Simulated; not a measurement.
# ScAl2: what a guessed cell relaxes into, part 2 of 3

The task: take a trial cell of ScAl2 to zero force and stress, then test the end with a random kick.

DFT PBE, scalar-relativistic, plane waves, PAW.

## (5) Changed: mp_grid.grid [5, 5, 5], preconditioner local_kerker

Contents of input.yaml:

```yaml
crystal:
  lattice:
    - [0.0, 3.77765274, 3.77765274]
    - [3.77765274, 0.0, 3.77765274]
    - [3.77765274, 3.77765274, 0.0]
  atoms:
    - { symbol: Sc, position: [0.0, 0.0, 0.0] }
    - { symbol: Sc, position: [0.25, 0.25, 0.25] }
    - { symbol: Al, position: [0.625, 0.625, 0.625] }
    - { symbol: Al, position: [0.125, 0.625, 0.625] }
    - { symbol: Al, position: [0.625, 0.125, 0.625] }
    - { symbol: Al, position: [0.625, 0.625, 0.125] }
basis:
  ecutwfc: 420
kpoints:
  mp_grid: { grid: [5, 5, 5] }
hamiltonian:
  xc: pbe
scf:
  occupations: { method: gaussian, width: 0.1 }
  mixing: { preconditioner: local_kerker }
output:
  forces: true
  eigenvalues: true
  stress: true
relax:
  adjacent_minimum: "off"
  f_tol: 0.01
  max_steps: 80
  cell: { stress_tol: 0.05 }
```

The run is started by

```console
$ dft run input.yaml --threads 1 --pin off --max-ram 2560MiB --backend cpu --events-out ev --progress --plain --runs-dir out
```

What it wrote:

```text
Warning: RAYON_NUM_THREADS=1 ignored (pool sized by the plan → 1); use --threads N
The last accepted step is kept in <dir> (removed where the run ends without a failure and the disk answers)
Engine: dft, x86_64-unknown-linux-gnu
Pseudopotentials: kind: paw
Pseudopotential: Sc, paw, valence charge 11, recommended cutoff 420 eV (normal), Sc.paw
Pseudopotential: Al, paw, valence charge 3, recommended cutoff 420 eV (normal), Al.paw
Functional definition: PBE
  parameter kappa = 0.804
  parameter beta = 0.06672455060314922
  exchange = pbe_x(kappa = kappa, mu = beta*pi^2/3)
  correlation = pbe_c(beta = beta)
Crystal: 6 atoms, lattice volume = 107.819 Å³
Basis set: ecut = 420 eV, 2085 PW (Γ), exchange–correlation on 72×72×72 points (8 copies of the dense FFT grid, shifted against one another)
Bands: 23, of which v1, the nominal top of the filled ones, is band 17 counted from 1 (16 counted from 0)
Symmetry: 48 space group operations
Space group: Fd-3m (ITA 227), of the structure as read, at distance tolerance 4.8e-5 Å
k-points: 10 of 125
Non-local potential: Sc, projectors of the file, l = 0: 3, l = 1: 2, l = 2: 3, l = 3: 1
Non-local potential: Al, projectors of the file, l = 0: 2, l = 1: 2, l = 2: 1
PAW form: soft (Blöchl's): semilocal exchange-correlation on the pseudo side does not see the compensation charge
PAW one-centre angular grid: Sc, 590 points (default); XC on 64 Gauss nodes
PAW one-centre angular grid: Al, 110 points (default); XC on 64 Gauss nodes
Initial density: superposition of atomic densities (neutral atoms: chi_scale 0, normalization atom), corrected by the library's trained network
Initial wavefunctions: pseudopotential atomic-orbital guess
Functional: x = pbe(κ = 0.804, μ = 0.2195149727645171), c = pbe(β = 0.06672455060314922)
SCF iter   1: F=—  HF=-6424.519951 eV  |F-HF|=—  |Δ(HF+E_count)|=         —  Δρ=1.75e-3  dr2=5.46e-3  ethr=1.77e-3  ⟨swp⟩=6.4  Hψ=1214  notcnv=0
SCF iter   2: F=—  HF=-6424.519146 eV  |F-HF|=—  |Δ(HF+E_count)|=   8.05e-4  Δρ=7.67e-4  dr2=5.49e-4  ethr=1.61e-5  ⟨swp⟩=1.9  Hψ=333  notcnv=0
SCF iter   3: F=—  HF=-6424.519110 eV  |F-HF|=—  |Δ(HF+E_count)|=   3.56e-5  Δρ=3.13e-4  dr2=9.12e-5  ethr=1.61e-6  ⟨swp⟩=2.3  Hψ=269  notcnv=0
SCF iter   4: F=—  HF=-6424.519076 eV  |F-HF|=—  |Δ(HF+E_count)|=   3.46e-5  Δρ=2.92e-5  dr2=7.54e-7  ethr=2.68e-7  ⟨swp⟩=2.3  Hψ=313  notcnv=0
iter 5 did not close the SCF: its close was put off for the readings that it lacked (scf_convergence_deferred on its scf_iter line)
SCF iter   5: F=-6424.519076 eV  HF=-6424.519076 eV  |F-HF|=4.07e-9  |Δ(HF+E_count)|=   2.05e-8  Δρ=5.18e-6  dr2=1.88e-8  ethr=2.22e-9  ⟨swp⟩=2.4  Hψ=310  notcnv=0
SCF iter   6: F=-6424.519076 eV  HF=-6424.519076 eV  |F-HF|=2.56e-10  |Δ(HF+E_count)|=   6.60e-9  Δρ=6.63e-7  dr2=6.26e-10  ethr=5.53e-11  ⟨swp⟩=4.8  Hψ=864  notcnv=0
SCF 1 converged in 6 iterations: F = -6424.519076 eV  dr2 = 6.26e-10
relax step   1: F+E_penalty+E_count = -6424.51907586 eV  Δ(F+E_penalty+E_count) = +0.000e0 eV  max|allowed force component| = 1.773e-17 eV/Å  Δτ_max = 0.0000 Å  P = +1.072 GPa  Ω = 107.819 Å³  (6 SCF iters, dr2 threshold 1.00e-7 eV, accepted)
Crystal: 6 atoms, lattice volume = 109.494 Å³
Basis set: ecut = 420 eV, 2109 PW (Γ), exchange–correlation on 72×72×72 points (8 copies of the dense FFT grid, shifted against one another)
Initial density: handed on by an earlier stage of this run
Initial wavefunctions: those handed on with the density
iter 1 solved again at ethr=1.88e-7 eV; its pass at ethr=3.10e-3 eV (dr2=6.40e-5 eV) is discarded
SCF iter   1: F=—  HF=-6424.522572 eV  |F-HF|=—  |Δ(HF+E_count)|=         —  Δρ=2.81e-4  dr2=8.18e-5  ethr=1.88e-7  ⟨swp⟩=2.1  Hψ=1437  notcnv=0
SCF iter   2: F=—  HF=-6424.522455 eV  |F-HF|=—  |Δ(HF+E_count)|=   1.17e-4  Δρ=1.78e-4  dr2=3.59e-5  ethr=1.88e-7  ⟨swp⟩=1.7  Hψ=275  notcnv=0
SCF iter   3: F=—  HF=-6424.522417 eV  |F-HF|=—  |Δ(HF+E_count)|=   3.87e-5  Δρ=5.14e-5  dr2=4.51e-6  ethr=1.06e-7  ⟨swp⟩=2.0  Hψ=307  notcnv=0
SCF iter   4: F=-6424.522416 eV  HF=-6424.522416 eV  |F-HF|=1.27e-7  |Δ(HF+E_count)|=   9.60e-7  Δρ=1.46e-5  dr2=2.36e-7  ethr=1.76e-9  ⟨swp⟩=2.6  Hψ=825  notcnv=0
SCF 2 converged in 4 iterations: F = -6424.522416 eV  dr2 = 2.36e-7
relax step   2: F+E_penalty+E_count = -6424.52241574 eV  Δ(F+E_penalty+E_count) = -3.340e-3 eV  max|allowed force component| = 3.392e-17 eV/Å  Δτ_max = 0.0000 Å  P = -0.316 GPa  Ω = 109.494 Å³  energy of the carried Pulay correction = -5.197e-4 eV  (4 SCF iters, dr2 threshold 6.00e-7 eV, accepted)
Crystal: 6 atoms, lattice volume = 109.108 Å³
iter 1 solved again at ethr=6.11e-9 eV; its pass at ethr=3.10e-3 eV (dr2=2.08e-6 eV) is discarded
SCF iter   1: F=—  HF=-6424.522945 eV  |F-HF|=—  |Δ(HF+E_count)|=         —  Δρ=5.09e-5  dr2=2.70e-6  ethr=6.11e-9  ⟨swp⟩=2.8  Hψ=1374  notcnv=0
SCF iter   2: F=—  HF=-6424.522924 eV  |F-HF|=—  |Δ(HF+E_count)|=   2.12e-5  Δρ=3.20e-5  dr2=1.22e-6  ethr=6.11e-9  ⟨swp⟩=2.0  Hψ=290  notcnv=0
SCF iter   3: F=-6424.522922 eV  HF=-6424.522922 eV  |F-HF|=7.86e-8  |Δ(HF+E_count)|=   1.94e-6  Δρ=8.73e-6  dr2=1.08e-7  ethr=7.32e-10  ⟨swp⟩=2.7  Hψ=776  notcnv=0
SCF 3 converged in 3 iterations: F = -6424.522922 eV  dr2 = 1.08e-7
relax step   3: F+E_penalty+E_count = -6424.52292158 eV  Δ(F+E_penalty+E_count) = -5.058e-4 eV  max|allowed force component| = 4.163e-17 eV/Å  Δτ_max = 0.0000 Å  P = -0.005 GPa  Ω = 109.108 Å³  energy of the carried Pulay correction = -4.008e-4 eV  (3 SCF iters, dr2 threshold 2.49e-7 eV, accepted)
Initial wavefunctions: pseudopotential atomic-orbital guess (no wavefunctions were taken with the density)
iter 1 solved again at ethr=9.10e-8 eV; its pass at ethr=3.10e-3 eV (dr2=3.09e-5 eV) is discarded
SCF iter   1: F=—  HF=-6424.523388 eV  |F-HF|=—  |Δ(HF+E_count)|=         —  Δρ=1.92e-5  dr2=1.46e-7  ethr=9.10e-8  ⟨swp⟩=2.9  Hψ=1780  notcnv=0
SCF iter   2: F=—  HF=-6424.523371 eV  |F-HF|=—  |Δ(HF+E_count)|=   1.73e-5  Δρ=9.17e-6  dr2=2.13e-8  ethr=4.28e-10  ⟨swp⟩=3.0  Hψ=430  notcnv=0
SCF iter   3: F=—  HF=-6424.523371 eV  |F-HF|=—  |Δ(HF+E_count)|=   4.52e-8  Δρ=2.65e-6  dr2=2.70e-9  ethr=6.26e-11  ⟨swp⟩=1.9  Hψ=314  notcnv=0
SCF iter   4: F=—  HF=-6424.523371 eV  |F-HF|=—  |Δ(HF+E_count)|=   2.75e-9  Δρ=3.86e-7  dr2=2.84e-10  ethr=7.95e-12  ⟨swp⟩=2.5  Hψ=309  notcnv=0
SCF iter   5: F=-6424.523371 eV  HF=-6424.523371 eV  |F-HF|=1.82e-12  |Δ(HF+E_count)|=  2.00e-11  Δρ=8.87e-8  dr2=4.15e-12  ethr=1.00e-12  ⟨swp⟩=4.8  Hψ=812  notcnv=0
SCF 4 converged in 5 iterations: F = -6424.523371 eV  dr2 = 4.15e-12
relax step   4: F+E_penalty+E_count = -6424.52337122 eV  Δ(F+E_penalty+E_count) = -4.496e-4 eV  max|allowed force component| = 1.927e-17 eV/Å  Δτ_max = 0.0000 Å  P = -0.000 GPa  Ω = 109.108 Å³  stress off target by 3.27e-4 GPa  SCF on the basis re-selected at this cell (its energy is not comparable with the rows above)  (5 SCF iters)
basis re-selected at this cell: Δ(F+E_penalty+E_count) = -4.496e-4 eV, ΔP = +0.005 GPa vs the last step (what re-selecting the basis moved, of the pressure what is left beyond the Pulay correction that the steps carried, after the strain that the cell walked since its last selection, with what the two solves' SCF thresholds leave and, on support functions, any second-order correction that the steps lacked; it is no measure of the basis error at this ecutwfc). This SCF's stress stands 3.27e-4 GPa from its target on what of the cell is left free (relax.cell.stress_tol is 5.00e-2 GPa) and its largest allowed force component is 1.93e-17 eV/Å (relax.f_tol is 1.00e-2 eV/Å): within both
SCF converged after 5 iterations
Free energy (F): -6424.523371 eV
Harris-Foulkes:  -6424.523371 eV  (|F-HF|=1.82e-12)
Internal energy: -6424.501858 eV  (E = F + TS)
E sigma→0 (E₀):  -6424.512614 eV
Entropy (-TS):   -0.021513 eV (-3.586 meV/atom)
Fermi energy:    8.907438 eV
--- Per-component energies (eV) ---
  E_band       = -291.706269
  E_kinetic    = 615.881462
  E_local      = -1960.102989  (includes V_loc(G=0)·N_el)
  E_nonlocal   = 207.279725
  E_hartree    = 734.573978
  E_xc         = -369.189880
  E_vxc        = -376.244926  (∫ρ·V_xc dr)
  E_paw        = -3781.294592  (= ΣΔE_a)
  E_vpaw       = -247.667486  (= ΣTr[D̂ρ^β])
  E_aug_tail   = 0.000013  (compensation charges beyond the density's cutoff)
  E_ewald      = -1871.649574
  E_smearing   = -0.021513  (= −TS)
  E_closure    = 0.000000  (closes the sum)
  Σ components = -6424.523371   (vs F -6424.523371, Δ=0.00e0)
--- Forces (eV/Å), atoms counted from 1 ---
  atom   1  Sc     0.00000000    -0.00000000     0.00000000
  atom   2  Sc     0.00000000     0.00000000     0.00000000
  atom   3  Al     0.00000000    -0.00000000     0.00000000
  atom   4  Al     0.00000000    -0.00000000    -0.00000000
  atom   5  Al     0.00000000    -0.00000000     0.00000000
  atom   6  Al     0.00000000    -0.00000000    -0.00000000
  max |Σ_I F_I| component: 2.31e-17 eV/Å
--- Stress (GPa, compression-positive) ---
       -0.000327      -0.000000      -0.000000
       -0.000000      -0.000327      -0.000000
       -0.000000      -0.000000      -0.000327
  P = ⅓ Tr σ = -0.0003 GPa (-0.003 kbar)
--- Band table (eV; the first three rows and the last of 10) ---
  k-point 0: bands = ["-40.4679", "-40.4306", "-19.1432", "-19.1432", "-19.1432", "-19.0403", "-19.0403", "-19.0403", "-0.7095", "4.9529", "6.4141", "6.4141", "6.4141", "6.4876", "6.4876", "6.4876", "7.2427", "7.2427", "9.2544", "10.9967", "10.9967", "10.9967", "11.6625"]
  k-point 1: bands = ["-40.4653", "-40.4332", "-19.1477", "-19.1477", "-19.1431", "-19.0417", "-19.0360", "-19.0360", "-0.4239", "3.8217", "5.5894", "5.7671", "5.7671", "6.8377", "6.8377", "7.8503", "7.8503", "8.0540", "10.0498", "10.4936", "11.0561", "11.0561", "11.4759"]
  k-point 2: bands = ["-40.4598", "-40.4387", "-19.1541", "-19.1541", "-19.1434", "-19.0434", "-19.0297", "-19.0297", "0.3137", "2.2625", "5.2949", "5.3535", "5.3535", "7.0263", "7.0263", "8.6481", "8.6481", "8.6695", "10.4455", "10.6982", "10.6982", "11.3597", "11.6404"]
  k-point 9: bands = ["-40.4539", "-40.4446", "-19.1685", "-19.1638", "-19.1098", "-19.0761", "-19.0207", "-19.0170", "0.9275", "1.9727", "3.8284", "4.4694", "6.8893", "7.0228", "7.2601", "8.3955", "8.8410", "9.7187", "9.7219", "10.0415", "10.6926", "11.0409", "11.7371"]
--- Relaxed structure (3 steps of the walk, 3 accepted, 1 SCFs on fresh bases) ---
  F+E_penalty+E_count = -6424.52337122 eV   max|allowed force component| = 1.927e-17 eV/Å   (the final SCF, on the basis selected at the relaxed cell)
  cell:  # Å, volume = 109.1085 Å³
    - [-2.1496100763778282e-35, 3.792650470307869, 3.792650470307869]
    - [3.792650470307869, -2.1655331139806256e-34, 3.792650470307869]
    - [3.792650470307869, 3.792650470307869, -2.125725519973629e-34]
  atoms:
    - { symbol: Sc, position: [-3.478472062096442e-35, 4.890218357018536e-35, 9.160861537582227e-36] }
    - { symbol: Sc, position: [0.25, 0.25, 0.25] }
    - { symbol: Al, position: [0.625, 0.625, 0.625] }
    - { symbol: Al, position: [0.125, 0.625, 0.625] }
    - { symbol: Al, position: [0.625, 0.125, 0.625] }
    - { symbol: Al, position: [0.625, 0.625, 0.125] }
```

It took 3.5 s on 1 thread of Intel Xeon 6975P-C (Granite Rapids), shared host; peak memory 0.41 GiB.

| run | ending | energy change | pressure (GPa) | gap (eV) | force (eV/Å) | cycles | time |
| --- | --- | --- | --- | --- | --- | --- | --- |
| step 4 | converged | 0 | 0.0 | 0.00 | 0.00 | - | 14 s |
| variant | converged | +3.6 meV/atom | 0.0 | 0.00 | 0.00 | - | 3.5 s |

Changing the k-point mesh and mixing moves the energy by +3.6 meV/atom, and the final volume goes from 109.19 to 109.11 Å³. Sampling errors of the energy have no fixed sign. Of the settings changed, the mesh is the one that moves energies this far. Cost: 3.5 s against 14 s. These settings are too coarse to quote as the system's properties.

## (6) Kick test: the unmoved cell on a coarse mesh

Contents of input.yaml:

```yaml
crystal:
  lattice:
    - [0.0, 3.7935619096, 3.7935619096]
    - [3.7935619096, 3.7935619096, 0.0]
    - [-3.7935619096, 7.5871238191, -3.7935619096]
  atoms:
    - { symbol: Sc, position: [0.0, 0.0, 1.0] }
    - { symbol: Sc, position: [0.5, 0.5, 0.5] }
    - { symbol: Sc, position: [0.375, 0.375, 0.875] }
    - { symbol: Sc, position: [0.875, 0.875, 0.375] }
    - { symbol: Al, position: [0.9375, 0.9375, 0.6875] }
    - { symbol: Al, position: [0.4375, 0.4375, 0.1875] }
    - { symbol: Al, position: [0.4375, 0.9375, 0.6875] }
    - { symbol: Al, position: [0.9375, 0.4375, 0.1875] }
    - { symbol: Al, position: [0.6875, 0.6875, 0.9375] }
    - { symbol: Al, position: [0.1875, 0.1875, 0.4375] }
    - { symbol: Al, position: [0.9375, 0.4375, 0.6875] }
    - { symbol: Al, position: [0.4375, 0.9375, 0.1875] }
basis:
  ecutwfc: 420
kpoints:
  mp_grid: { grid: [6, 6, 6] }
hamiltonian:
  xc: pbe
scf:
  occupations: { method: gaussian, width: 0.2 }
  lower_state_search: "off"
output:
  forces: true
  stress: true
  eigenvalues: true
```

The run is started by

```console
$ dft run input.yaml --threads 1 --pin off --max-ram 2560MiB --backend cpu --events-out ev --progress --plain --runs-dir out
```

What it wrote, cut to the lines that bear on the results:

```text
[...]
SCF converged after 6 iterations
Free energy (F): -12849.156664 eV
[...]
E sigma→0 (E₀):  -12849.091244 eV
Entropy (-TS):   -0.130838 eV (-10.903 meV/atom)
Fermi energy:    8.916932 eV
[...]
--- Forces (eV/Å), atoms counted from 1 ---
  atom   1  Sc     0.00589341    -0.00589341     0.00589341
  atom   2  Sc     0.00589341    -0.00589341     0.00589341
  atom   3  Sc    -0.00589341     0.00589341    -0.00589341
[...]
  atom   5  Al     0.00000000     0.00000000    -0.00000000
  atom   6  Al     0.00000000     0.00000000     0.00000000
  atom   7  Al    -0.00000000     0.00000000     0.00000000
  atom   8  Al    -0.00000000    -0.00000000     0.00000000
[...]
--- Stress (GPa, compression-positive) ---
        0.004460       0.048341      -0.048341
        0.048341       0.004460       0.048341
       -0.048341       0.048341       0.004460
  P = ⅓ Tr σ = 0.0045 GPa (0.045 kbar)
--- Band table (eV; the first three rows and the last of 32) ---
[...]
```

Run time: 9.4 s. Hardware: 1 thread of Intel Xeon 6975P-C (Granite Rapids), shared host; peak memory 0.61 GiB.

The cell holds 12 atoms, 2 times the relaxed one.

(Continued in part 3 of 3.)
